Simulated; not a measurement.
# CoO: tests of the settings, part 2 of 2

Aim, for CoO: see how the mixing preconditioner moves the results.

DFT PBE, scalar-relativistic, plane waves, PAW. Earlier steps stand in the parts before.

**5. Mixing preconditioner set to local-kerker**

The input, input.yaml:

```yaml
crystal:
  lattice:
    - [-1.5080001529, 1.5080001529, 2.1072499549]
    - [1.5080001529, -1.5080001529, 2.1072499549]
    - [1.5080001529, 1.5080001529, -2.1072499549]
  atoms:
    - { symbol: Co, position: [0.0, 0.0, 0.0], spin: 2.73 }
    - { symbol: O, position: [0.5, 0.5, 0.0], spin: 0.35 }
basis:
  ecutwfc: 420
kpoints:
  mp_grid: { grid: [20, 20, 20] }
hamiltonian:
  xc: pbe
scf:
  occupations: { method: gaussian, width: 0.1 }
  mixing: { preconditioner: local_kerker }
  max_iter: 120
  lower_state_search: "off"
  initial_density: { chi_scale: 0, normalization: atom }
output:
  forces: true
  stress: true
  eigenvalues: true
  populations: true
magnetization:
  spin_polarized: true
```

Started as:

```
$ dft run input.yaml --threads 1 --pin off --max-ram 2560MiB --backend cpu --events-out ev --progress --plain --runs-dir out
```

The program printed:

```text
Warning: RAYON_NUM_THREADS=1 ignored (pool sized by the plan → 1); use --threads N
Engine: dft, x86_64-unknown-linux-gnu
Pseudopotentials: kind: paw
Pseudopotential: Co, paw, valence charge 17, recommended cutoff 420 eV (normal), Co.paw
Pseudopotential: O, paw, valence charge 6, recommended cutoff 420 eV (normal), O.paw
Functional definition: PBE
  parameter kappa = 0.804
  parameter beta = 0.06672455060314922
  exchange = pbe_x(kappa = kappa, mu = beta*pi^2/3)
  correlation = pbe_c(beta = beta)
Crystal: 2 atoms, lattice volume = 19.168 Å³
Basis set: ecut = 420 eV, 339 PW (Γ), exchange–correlation on 48×48×48 points (8 copies of the dense FFT grid, shifted against one another)
Bands: 18, of which v1, the nominal top of the filled ones, is band 12 counted from 1 (11 counted from 0)
Symmetry: 16 space group operations
Space group: I4/mmm (ITA 139), of the structure as read, at distance tolerance 2.7e-5 Å
Magnetic group: BNS 139.531 (UNI 1191), of the structure as read, at distance tolerance 2.7e-5 Å
k-points: 641 of 8000
Non-local potential: Co, projectors of the file, l = 0: 3, l = 1: 2, l = 2: 3, l = 3: 1
Non-local potential: O, projectors of the file, l = 0: 2, l = 1: 2, l = 2: 1
PAW form: soft (Blöchl's): semilocal exchange-correlation on the pseudo side does not see the compensation charge
PAW one-centre angular grid: Co, 590 points (default); XC on 64 Gauss nodes
PAW one-centre angular grid: O, 110 points (default); XC on 64 Gauss nodes
Initial density: superposition of atomic densities (neutral atoms: chi_scale 0, normalization atom)
Starting moments: Σ|m| = 3.08 μB on 2 of 2 sites
Initial wavefunctions: pseudopotential atomic-orbital guess
Functional: x = pbe(κ = 0.804, μ = 0.2195149727645171), c = pbe(β = 0.06672455060314922)
spin=Collinear: local-Kerker preconditioning applied to the charge; magnetization (m = ρ↑ − ρ↓) channel mixes plain (no charge-response kernel on spin).
SCF iter   1: F=—  HF=-5692.506855 eV  |F-HF|=—  |Δ(HF+E_count)|=         —  Δρ=8.84e-2 (↑7.35e-2 ↓8.84e-2)  dr2=2.87e0  dr2_m=4.72e-1  M=3.000 μB ∫|m|=3.002 μB  β_m=0.30  ethr=3.10e-3  ⟨swp⟩=4.5  Hψ=92953  notcnv=0
SCF iter   2: F=—  HF=-5692.084857 eV  |F-HF|=—  |Δ(HF+E_count)|=   4.22e-1  Δρ=4.51e-2 (↑4.40e-2 ↓4.51e-2)  dr2=6.50e-1  dr2_m=1.84e-1  M=2.999 μB ∫|m|=3.001 μB  β_m=0.30  ethr=3.10e-3  ⟨swp⟩=2.0  Hψ=39682  notcnv=0  defer=1436
SCF iter   3: F=—  HF=-5692.015811 eV  |F-HF|=—  |Δ(HF+E_count)|=   6.90e-2  Δρ=2.67e-2 (↑1.73e-2 ↓2.67e-2)  dr2=6.51e-2  dr2_m=4.24e-2  M=2.901 μB ∫|m|=2.904 μB  β_m=0.30  ethr=2.83e-3  ⟨swp⟩=2.4  Hψ=36929  notcnv=0  defer=1467
SCF iter   4: F=—  HF=-5692.062584 eV  |F-HF|=—  |Δ(HF+E_count)|=   4.68e-2  Δρ=2.28e-2 (↑1.30e-2 ↓2.28e-2)  dr2=4.96e-2  dr2_m=4.60e-2  M=2.969 μB ∫|m|=2.974 μB  β_m=0.30  ethr=2.83e-4  ⟨swp⟩=2.0  Hψ=49065  notcnv=0  defer=1522
SCF iter   5: F=—  HF=-5692.079000 eV  |F-HF|=—  |Δ(HF+E_count)|=   1.64e-2  Δρ=1.21e-2 (↑6.87e-3 ↓1.21e-2)  dr2=3.18e-3  dr2_m=1.42e-2  M=2.915 μB ∫|m|=2.922 μB  β_m=0.30  ethr=2.16e-4  ⟨swp⟩=2.4  Hψ=33576  notcnv=0  defer=1523
SCF iter   6: F=—  HF=-5692.092320 eV  |F-HF|=—  |Δ(HF+E_count)|=   1.33e-2  Δρ=7.51e-3 (↑6.84e-3 ↓7.51e-3)  dr2=6.28e-5  dr2_m=8.98e-3  M=2.921 μB ∫|m|=2.929 μB  β_m=1.00  ethr=1.38e-5  ⟨swp⟩=2.2  Hψ=37652  notcnv=0  defer=1523
SCF iter   7: F=—  HF=-5692.101147 eV  |F-HF|=—  |Δ(HF+E_count)|=   8.83e-3  Δρ=1.71e-3 (↑8.36e-4 ↓1.71e-3)  dr2=9.90e-5  dr2_m=2.08e-4  M=2.919 μB ∫|m|=2.933 μB  β_m=1.00  ethr=2.73e-7  ⟨swp⟩=3.7  Hψ=50572  notcnv=0  defer=1523
SCF iter   8: F=—  HF=-5692.104688 eV  |F-HF|=—  |Δ(HF+E_count)|=   3.54e-3  Δρ=9.80e-4 (↑4.37e-4 ↓9.80e-4)  dr2=7.44e-5  dr2_m=1.93e-5  M=2.919 μB ∫|m|=2.935 μB  β_m=1.00  ethr=2.73e-7  ⟨swp⟩=2.0  Hψ=41314  notcnv=0  defer=1523
SCF iter   9: F=—  HF=-5692.106902 eV  |F-HF|=—  |Δ(HF+E_count)|=   2.21e-3  Δρ=1.47e-3 (↑7.79e-4 ↓1.47e-3)  dr2=4.02e-4  dr2_m=8.24e-5  M=2.926 μB ∫|m|=2.941 μB  β_m=1.00  ethr=2.73e-7  ⟨swp⟩=2.0  Hψ=37614  notcnv=0  defer=1523
SCF iter  10: F=—  HF=-5692.108212 eV  |F-HF|=—  |Δ(HF+E_count)|=   1.31e-3  Δρ=2.73e-3 (↑1.01e-3 ↓2.73e-3)  dr2=7.17e-4  dr2_m=2.55e-4  M=2.917 μB ∫|m|=2.933 μB  β_m=0.30  ethr=2.73e-7  ⟨swp⟩=2.0  Hψ=37337  notcnv=0  defer=1523
SCF iter  11: F=—  HF=-5692.108670 eV  |F-HF|=—  |Δ(HF+E_count)|=   4.59e-4  Δρ=4.21e-4 (↑3.34e-4 ↓4.21e-4)  dr2=1.80e-5  dr2_m=4.08e-6  M=2.922 μB ∫|m|=2.938 μB  β_m=1.00  ethr=2.73e-7  ⟨swp⟩=2.0  Hψ=36889  notcnv=0  defer=1523
SCF iter  12: F=—  HF=-5692.109041 eV  |F-HF|=—  |Δ(HF+E_count)|=   3.70e-4  Δρ=1.08e-3 (↑3.18e-4 ↓1.08e-3)  dr2=1.42e-4  dr2_m=4.79e-5  M=2.925 μB ∫|m|=2.941 μB  β_m=0.30  ethr=7.81e-8  ⟨swp⟩=2.0  Hψ=36560  notcnv=0  defer=1523
SCF iter  13: F=—  HF=-5692.109240 eV  |F-HF|=—  |Δ(HF+E_count)|=   1.99e-4  Δρ=9.53e-4 (↑7.18e-5 ↓9.53e-4)  dr2=3.74e-5  dr2_m=3.64e-5  M=2.923 μB ∫|m|=2.938 μB  β_m=0.30  ethr=7.81e-8  ⟨swp⟩=2.0  Hψ=33917  notcnv=0  defer=1523
SCF iter  14: F=—  HF=-5692.109338 eV  |F-HF|=—  |Δ(HF+E_count)|=   9.77e-5  Δρ=5.99e-4 (↑7.87e-5 ↓5.99e-4)  dr2=1.22e-5  dr2_m=1.87e-5  M=2.923 μB ∫|m|=2.939 μB  β_m=1.00  ethr=7.81e-8  ⟨swp⟩=1.8  Hψ=32692  notcnv=0  defer=1523
SCF iter  15: F=—  HF=-5692.109410 eV  |F-HF|=—  |Δ(HF+E_count)|=   7.22e-5  Δρ=1.06e-3 (↑3.92e-4 ↓1.06e-3)  dr2=8.29e-5  dr2_m=2.06e-5  M=2.924 μB ∫|m|=2.939 μB  β_m=0.30  ethr=5.30e-8  ⟨swp⟩=2.2  Hψ=34839  notcnv=0  defer=1523
Mixer restart at iter 15: flushing history
spin-set hold released at iteration 15 (settled: charge residual and site-moment steps within their bounds): the magnetisation degrees of freedom join the quasi-Newton model from the next iteration; the mixer history was flushed
SCF iter  16: F=—  HF=-5692.109435 eV  |F-HF|=—  |Δ(HF+E_count)|=   2.51e-5  Δρ=7.76e-4 (↑2.80e-4 ↓7.76e-4)  dr2=4.44e-5  dr2_m=1.13e-5  M=2.924 μB ∫|m|=2.939 μB  β_m=0.65  ethr=5.30e-8  ⟨swp⟩=2.4  Hψ=36057  notcnv=0  defer=1523
SCF iter  17: F=—  HF=-5692.109470 eV  |F-HF|=—  |Δ(HF+E_count)|=   3.53e-5  Δρ=3.83e-4 (↑1.25e-4 ↓3.83e-4)  dr2=1.98e-5  dr2_m=6.93e-6  M=2.925 μB ∫|m|=2.941 μB  β_m=0.52  ethr=5.30e-8  ⟨swp⟩=2.0  Hψ=36379  notcnv=0  defer=1523
SCF iter  18: F=—  HF=-5692.109485 eV  |F-HF|=—  |Δ(HF+E_count)|=   1.46e-5  Δρ=1.20e-4 (↑4.75e-5 ↓1.20e-4)  dr2=8.63e-7  dr2_m=8.20e-7  M=2.924 μB ∫|m|=2.940 μB  β_m=0.76  ethr=5.30e-8  ⟨swp⟩=2.1  Hψ=27642  notcnv=0  defer=1523
SCF iter  19: F=—  HF=-5692.109486 eV  |F-HF|=—  |Δ(HF+E_count)|=   7.60e-7  Δρ=4.73e-5 (↑1.42e-5 ↓4.73e-5)  dr2=8.77e-8  dr2_m=1.52e-7  M=2.924 μB ∫|m|=2.940 μB  β_m=0.88  ethr=4.35e-10  ⟨swp⟩=7.7  Hψ=101376  notcnv=0
iter 20 met the thresholds in force, and the SCF goes on: an eigenvalue changes by 0.74 meV, over its tolerance of 0.50 meV (output.eigenvalues, Limitations)
SCF iter  20: F=-5692.109486 eV  HF=-5692.109486 eV  |F-HF|=1.40e-8  |Δ(HF+E_count)|=   1.45e-7  Δρ=1.06e-5 (↑3.11e-6 ↓1.06e-5)  dr2=1.86e-8  dr2_m=3.93e-9  M=2.924 μB ∫|m|=2.940 μB  β_m=0.93  ethr=3.81e-10  ⟨swp⟩=5.0  Hψ=94792  notcnv=0
SCF iter  21: F=-5692.109486 eV  HF=-5692.109486 eV  |F-HF|=4.24e-10  |Δ(HF+E_count)|=  5.44e-10  Δρ=3.05e-6 (↑8.80e-7 ↓3.05e-6)  dr2=8.13e-10  dr2_m=3.84e-10  M=2.924 μB ∫|m|=2.940 μB  ethr=8.08e-11  ⟨swp⟩=1.7  Hψ=65620  notcnv=0
SCF 1 converged in 21 iterations: F = -5692.109486 eV  dr2 = 8.13e-10
SCF converged after 21 iterations
an eigenvalue changed by more than its tolerance at an iteration that met the thresholds in force, so the SCF went on 1 time: the last check found none over its tolerance
Magnetization: 2.9244 μB (12.9622 up, 10.0378 down)
Absolute magnetization: 2.9398 μB (∫|ρ↑−ρ↓|, with the PAW one-centre terms)
Spin contamination: 0.0079 ħ² per cell (⟨S²⟩ above its minimum at these occupations)
Per-site moments (μB) at R_I (Å): [(2.48110884481256, 0.8692406063962499), (0.31921474588076537, 0.8692406063962499)]
Free energy (F): -5692.109486 eV
Harris-Foulkes:  -5692.109486 eV  (|F-HF|=4.24e-10)
Internal energy: -5692.088641 eV  (E = F + TS)
E sigma→0 (E₀):  -5692.099063 eV
Entropy (-TS):   -0.020845 eV (-10.422 meV/atom)
Fermi energy:    14.057671 eV
--- Per-component energies (eV) ---
  E_band       = -302.064721
  E_kinetic    = 617.786992
  E_local      = -3421.664038  (includes V_loc(G=0)·N_el)
  E_nonlocal   = 514.252155
  E_hartree    = 1405.218508
  E_xc         = -228.713427
  E_vxc        = -293.938555  (∫ρ·V_xc dr)
  E_paw        = -1676.981166  (= ΣΔE_a)
  E_vpaw       = -528.941310  (= ΣTr[D̂ρ^β])
  E_aug_tail   = 0.002475  (compensation charges beyond the density's cutoff)
  E_ewald      = -2901.990140
  E_smearing   = -0.020845  (= −TS)
  E_closure    = 0.000000  (closes the sum)
  Σ components = -5692.109486   (vs F -5692.109486, Δ=0.00e0)
--- Forces (eV/Å), atoms counted from 1 ---
  atom   1  Co    -0.00000000    -0.00000000     0.00000000
  atom   2  O     -0.00000000     0.00000000     0.00000000
  max |Σ_I F_I| component: 3.55e-30 eV/Å
--- Stress (GPa, compression-positive) ---
       -0.027028       0.000000      -0.000000
        0.000000      -0.027028      -0.000000
        0.000000       0.000000       0.040830
  P = ⅓ Tr σ = -0.0044 GPa (-0.044 kbar)
--- Band table (eV; the first three rows and the last of 1282) ---
  k-point 0 ↑: bands = ["-82.8319", "-46.1603", "-46.0637", "-46.0637", "-6.2779", "10.7514", "10.7632", "10.8172", "10.8581", "10.8581", "10.9013", "10.9013", "11.0405", "15.0039", "30.8053", "32.1028", "32.1028", "32.1577"]
  k-point 1 ↑: bands = ["-82.8319", "-46.1607", "-46.0646", "-46.0640", "-6.2429", "10.0168", "10.5413", "10.6187", "10.7629", "10.8795", "11.1835", "11.2862", "11.4359", "15.2597", "30.0761", "31.8032", "31.8038", "33.0142"]
  k-point 2 ↑: bands = ["-82.8316", "-46.1618", "-46.0672", "-46.0650", "-6.1421", "9.1862", "10.2549", "10.3346", "10.7872", "10.8166", "11.4856", "11.5858", "11.8422", "15.9480", "29.0973", "31.1285", "31.2003", "32.1528"]
  k-point 640 ↓: bands = ["-79.7656", "-43.1706", "-43.1048", "-43.1048", "-4.4044", "7.5490", "10.1104", "10.1104", "11.7706", "14.2018", "14.2018", "14.6589", "15.0577", "20.7412", "24.3976", "26.2602", "30.3053", "30.3053"]
--- Löwdin populations: 2 sites ---
  site symbol       q [e]    m [muB]
     0     Co     15.9068     2.5255
     1      O      6.9722     0.4034
  spilling = 0.005265 (of n_electrons = 23.000000)
```

Wall time 49 s (1 thread of Intel Xeon at 2.70GHz, shared host); peak memory 0.61 GiB.

This run gives -2846.0495 eV/atom at zero smearing, pressure 0.00 GPa and no gap on the mesh. Site moments in spheres: Co +2.48, O +0.32 μB; cell moment 2.92 μB.

**6. Mixing preconditioner: resta**

input.yaml, as its differences from that of step 5:

```diff
@@ -16,3 +16,3 @@
   occupations: { method: gaussian, width: 0.1 }
-  mixing: { preconditioner: local_kerker }
+  mixing: { preconditioner: resta, eps_inf: 10 }
   max_iter: 120
```

Started as:

```
$ dft run input.yaml --threads 1 --pin off --max-ram 2560MiB --backend cpu --events-out ev --progress --plain --runs-dir out
```

The program printed:

```text
Warning: RAYON_NUM_THREADS=1 ignored (pool sized by the plan → 1); use --threads N
[... 9 set-up lines as earlier in the session ...]
Crystal: 2 atoms, lattice volume = 19.168 Å³
Basis set: ecut = 420 eV, 339 PW (Γ), exchange–correlation on 48×48×48 points (8 copies of the dense FFT grid, shifted against one another)
Bands: 18, of which v1, the nominal top of the filled ones, is band 12 counted from 1 (11 counted from 0)
[... 2 set-up lines as earlier in the session ...]
Magnetic group: BNS 139.531 (UNI 1191), of the structure as read, at distance tolerance 2.7e-5 Å
k-points: 641 of 8000
[... 6 set-up lines as earlier in the session ...]
Starting moments: Σ|m| = 3.08 μB on 2 of 2 sites
[... 2 set-up lines as earlier in the session ...]
spin=Collinear: Resta preconditioning applied to the charge; magnetization (m = ρ↑ − ρ↓) channel mixes plain (no charge-response kernel on spin).
SCF iter   1: F=—  HF=-5692.506855 eV  |F-HF|=—  |Δ(HF+E_count)|=         —  Δρ=8.84e-2 (↑7.35e-2 ↓8.84e-2)  dr2=2.87e0  dr2_m=4.72e-1  M=3.000 μB ∫|m|=3.002 μB  β_m=0.30  ethr=3.10e-3  ⟨swp⟩=4.5  Hψ=92953  notcnv=0
SCF iter   2: F=—  HF=-5692.074068 eV  |F-HF|=—  |Δ(HF+E_count)|=   4.33e-1  Δρ=4.45e-2 (↑4.45e-2 ↓4.32e-2)  dr2=6.11e-1  dr2_m=1.78e-1  M=2.998 μB ∫|m|=3.000 μB  β_m=0.30  ethr=3.10e-3  ⟨swp⟩=2.0  Hψ=39751  notcnv=0  defer=1443
SCF iter   3: F=—  HF=-5692.012810 eV  |F-HF|=—  |Δ(HF+E_count)|=   6.13e-2  Δρ=2.69e-2 (↑1.85e-2 ↓2.69e-2)  dr2=7.90e-2  dr2_m=4.49e-2  M=2.913 μB ∫|m|=2.916 μB  β_m=1.00  ethr=2.66e-3  ⟨swp⟩=2.4  Hψ=37270  notcnv=0  defer=1492
SCF iter   4: F=—  HF=-5692.062371 eV  |F-HF|=—  |Δ(HF+E_count)|=   4.96e-2  Δρ=1.39e-2 (↑6.15e-3 ↓1.39e-2)  dr2=3.37e-2  dr2_m=8.08e-3  M=2.952 μB ∫|m|=2.965 μB  β_m=1.00  ethr=3.43e-4  ⟨swp⟩=2.1  Hψ=47942  notcnv=0  defer=1521
SCF iter   5: F=—  HF=-5692.087298 eV  |F-HF|=—  |Δ(HF+E_count)|=   2.49e-2  Δρ=2.45e-2 (↑1.20e-2 ↓2.45e-2)  dr2=9.66e-2  dr2_m=3.72e-2  M=2.816 μB ∫|m|=2.832 μB  β_m=0.30  ethr=1.46e-4  ⟨swp⟩=2.1  Hψ=38528  notcnv=0  defer=1528
SCF iter   6: F=—  HF=-5692.090515 eV  |F-HF|=—  |Δ(HF+E_count)|=   3.22e-3  Δρ=1.89e-3 (↑1.67e-3 ↓1.89e-3)  dr2=8.38e-4  dr2_m=1.81e-4  M=2.916 μB ∫|m|=2.931 μB  β_m=1.00  ethr=1.46e-4  ⟨swp⟩=2.2  Hψ=41334  notcnv=0  defer=1548
SCF iter   7: F=—  HF=-5692.099100 eV  |F-HF|=—  |Δ(HF+E_count)|=   8.58e-3  Δρ=2.15e-3 (↑1.11e-3 ↓2.15e-3)  dr2=7.02e-4  dr2_m=2.99e-4  M=2.905 μB ∫|m|=2.920 μB  β_m=0.30  ethr=3.64e-6  ⟨swp⟩=2.0  Hψ=36641  notcnv=0  defer=1548
SCF iter   8: F=—  HF=-5692.104061 eV  |F-HF|=—  |Δ(HF+E_count)|=   4.96e-3  Δρ=5.06e-4 (↑3.35e-4 ↓5.06e-4)  dr2=1.58e-5  dr2_m=2.62e-5  M=2.914 μB ∫|m|=2.930 μB  β_m=0.30  ethr=3.05e-6  ⟨swp⟩=2.5  Hψ=32964  notcnv=0  defer=1548
SCF iter   9: F=—  HF=-5692.106636 eV  |F-HF|=—  |Δ(HF+E_count)|=   2.57e-3  Δρ=1.09e-3 (↑4.69e-4 ↓1.09e-3)  dr2=1.24e-4  dr2_m=8.73e-5  M=2.919 μB ∫|m|=2.935 μB  β_m=1.00  ethr=6.88e-8  ⟨swp⟩=2.0  Hψ=36405  notcnv=0  defer=1548
SCF iter  10: F=—  HF=-5692.107802 eV  |F-HF|=—  |Δ(HF+E_count)|=   1.17e-3  Δρ=7.91e-4 (↑3.08e-4 ↓7.91e-4)  dr2=1.23e-4  dr2_m=1.71e-5  M=2.921 μB ∫|m|=2.937 μB  β_m=1.00  ethr=6.88e-8  ⟨swp⟩=2.0  Hψ=36484  notcnv=0  defer=1548
SCF iter  11: F=—  HF=-5692.108558 eV  |F-HF|=—  |Δ(HF+E_count)|=   7.56e-4  Δρ=6.64e-4 (↑4.05e-4 ↓6.64e-4)  dr2=1.68e-4  dr2_m=1.19e-5  M=2.924 μB ∫|m|=2.939 μB  β_m=0.30  ethr=6.88e-8  ⟨swp⟩=2.0  Hψ=36394  notcnv=0  defer=1548
Mixer restart at iter 11: flushing history
spin-set hold released at iteration 11 (site moments contracting): the magnetisation degrees of freedom join the quasi-Newton model from the next iteration; the mixer history was flushed
SCF iter  12: F=—  HF=-5692.108982 eV  |F-HF|=—  |Δ(HF+E_count)|=   4.24e-4  Δρ=3.10e-4 (↑1.64e-4 ↓3.10e-4)  dr2=1.94e-5  dr2_m=2.74e-6  M=2.922 μB ∫|m|=2.938 μB  β_m=0.55  ethr=6.88e-8  ⟨swp⟩=2.0  Hψ=36472  notcnv=0  defer=1548
SCF iter  13: F=—  HF=-5692.109446 eV  |F-HF|=—  |Δ(HF+E_count)|=   4.65e-4  Δρ=9.61e-4 (↑2.98e-4 ↓9.61e-4)  dr2=1.30e-4  dr2_m=4.43e-5  M=2.926 μB ∫|m|=2.941 μB  β_m=0.53  ethr=6.88e-8  ⟨swp⟩=2.0  Hψ=36550  notcnv=0  defer=1548
SCF iter  14: F=—  HF=-5692.109462 eV  |F-HF|=—  |Δ(HF+E_count)|=   1.56e-5  Δρ=4.72e-4 (↑1.02e-4 ↓4.72e-4)  dr2=1.11e-5  dr2_m=9.96e-6  M=2.923 μB ∫|m|=2.939 μB  β_m=0.77  ethr=6.88e-8  ⟨swp⟩=2.0  Hψ=35979  notcnv=0  defer=1548
SCF iter  15: F=—  HF=-5692.109486 eV  |F-HF|=—  |Δ(HF+E_count)|=   2.42e-5  Δρ=1.63e-4 (↑6.77e-5 ↓1.63e-4)  dr2=3.14e-6  dr2_m=7.93e-7  M=2.924 μB ∫|m|=2.940 μB  β_m=0.71  ethr=4.81e-8  ⟨swp⟩=2.0  Hψ=36421  notcnv=0  defer=1548
SCF iter  16: F=—  HF=-5692.109486 eV  |F-HF|=—  |Δ(HF+E_count)|=   5.46e-7  Δρ=4.31e-5 (↑1.40e-5 ↓4.31e-5)  dr2=2.47e-7  dr2_m=6.95e-8  M=2.924 μB ∫|m|=2.940 μB  β_m=0.84  ethr=1.36e-8  ⟨swp⟩=2.0  Hψ=35902  notcnv=0  defer=1548
SCF iter  17: F=-5692.109486 eV  HF=-5692.109486 eV  |F-HF|=4.23e-9  |Δ(HF+E_count)|=   5.01e-8  Δρ=1.45e-5 (↑6.74e-6 ↓1.45e-5)  dr2=3.12e-8  dr2_m=5.11e-9  M=2.924 μB ∫|m|=2.940 μB  ethr=4.35e-10  ⟨swp⟩=8.9  Hψ=101524  notcnv=0
SCF 1 converged in 17 iterations: F = -5692.109486 eV  dr2 = 3.12e-8
SCF converged after 17 iterations
Magnetization: 2.9244 μB (12.9622 up, 10.0378 down)
Absolute magnetization: 2.9398 μB (∫|ρ↑−ρ↓|, with the PAW one-centre terms)
Spin contamination: 0.0079 ħ² per cell (⟨S²⟩ above its minimum at these occupations)
Per-site moments (μB) at R_I (Å): [(2.4811164084823263, 0.8692406063962499), (0.31920308878227655, 0.8692406063962499)]
Free energy (F): -5692.109486 eV
Harris-Foulkes:  -5692.109486 eV  (|F-HF|=4.23e-9)
Internal energy: -5692.088641 eV  (E = F + TS)
E sigma→0 (E₀):  -5692.099063 eV
Entropy (-TS):   -0.020845 eV (-10.422 meV/atom)
Fermi energy:    14.057704 eV
--- Per-component energies (eV) ---
  E_band       = -302.063556
  E_kinetic    = 617.787382
  E_local      = -3421.659018  (includes V_loc(G=0)·N_el)
  E_nonlocal   = 514.251163
  E_hartree    = 1405.214145
  E_xc         = -228.713609
  E_vxc        = -293.938793  (∫ρ·V_xc dr)
  E_paw        = -1676.981038  (= ΣΔE_a)
  E_vpaw       = -528.944180  (= ΣTr[D̂ρ^β])
  E_aug_tail   = 0.002475  (compensation charges beyond the density's cutoff)
  E_ewald      = -2901.990140
  E_smearing   = -0.020845  (= −TS)
  E_closure    = -0.000000  (closes the sum)
  Σ components = -5692.109486   (vs F -5692.109486, Δ=0.00e0)
--- Forces (eV/Å), atoms counted from 1 ---
  atom   1  Co    -0.00000000     0.00000000     0.00000000
  atom   2  O     -0.00000000     0.00000000     0.00000000
  max |Σ_I F_I| component: 1.66e-31 eV/Å
--- Stress (GPa, compression-positive) ---
       -0.026561       0.000000       0.000000
        0.000000      -0.026561       0.000000
       -0.000000       0.000000       0.039985
  P = ⅓ Tr σ = -0.0044 GPa (-0.044 kbar)
--- Band table (eV; the first three rows and the last of 1282) ---
  k-point 0 ↑: bands = ["-82.8318", "-46.1604", "-46.0635", "-46.0635", "-6.2779", "10.7514", "10.7633", "10.8172", "10.8580", "10.8580", "10.9013", "10.9013", "11.0407", "15.0039", "30.8053", "32.1028", "32.1028", "32.1578"]
  k-point 1 ↑: bands = ["-82.8317", "-46.1608", "-46.0644", "-46.0638", "-6.2430", "10.0168", "10.5413", "10.6188", "10.7630", "10.8796", "11.1835", "11.2864", "11.4360", "15.2597", "30.0761", "31.8033", "31.8037", "33.0142"]
  k-point 2 ↑: bands = ["-82.8314", "-46.1618", "-46.0670", "-46.0648", "-6.1422", "9.1862", "10.2549", "10.3346", "10.7872", "10.8166", "11.4856", "11.5859", "11.8423", "15.9480", "29.0973", "31.1286", "31.2003", "32.1528"]
  k-point 640 ↓: bands = ["-79.7655", "-43.1706", "-43.1047", "-43.1047", "-4.4045", "7.5489", "10.1104", "10.1104", "11.7706", "14.2019", "14.2019", "14.6591", "15.0577", "20.7412", "24.3976", "26.2602", "30.3053", "30.3053"]
--- Löwdin populations: 2 sites ---
  site symbol       q [e]    m [muB]
     0     Co     15.9067     2.5255
     1      O      6.9722     0.4034
  spilling = 0.005265 (of n_electrons = 23.000000)
```

It took 40 s on 1 thread of Intel Xeon at 2.70GHz, shared host; peak memory 0.61 GiB.

Result: -2846.0495 eV/atom at zero smearing, pressure 0.00 GPa and no gap on the mesh. Site moments in spheres: Co +2.48, O +0.32 μB; cell moment 2.92 μB.

**7. Summary: the mixing preconditioner**

All start from plain superposed atomic densities.

```
mixing preconditioner  converged  SCF cycles  energy above the lowest (meV/atom)  CPU time
               kerker        yes          15                                0.00      38 s
           kerker-dos        yes          26                                0.00      52 s
         local-kerker        yes          21                                0.00      49 s
                resta        yes          17                                0.00      40 s
```

CPU times come from a shared host, so they are rough.

Residual dr2 (eV) at cycles 1, 3, 5 and 9:

```
mixing preconditioner        1        3        5        9
               kerker  2.9e+00  8.5e-02  5.2e-03  8.4e-05
           kerker-dos  2.9e+00  1.7e-01  6.3e-01  7.3e-03
         local-kerker  2.9e+00  6.5e-02  3.2e-03  4.0e-04
                resta  2.9e+00  7.9e-02  9.7e-02  1.2e-04
```

**8. What came out**

The summary covers parts 1 to 2.

| quantity | value |
| --- | --- |
| fewest cycles, mixing preconditioner | 15 with kerker |

Cycles by mixing preconditioner: 15 for kerker, up to 26 for kerker-dos. All converged runs end on the same energy: here the setting changes the path, not the answer. With one magnetic atom in the cell only ferromagnetic order fits, and no U was applied, so an antiferromagnetic state was not tested. Without a U such compounds often come out metallic though many are antiferromagnetic insulators.
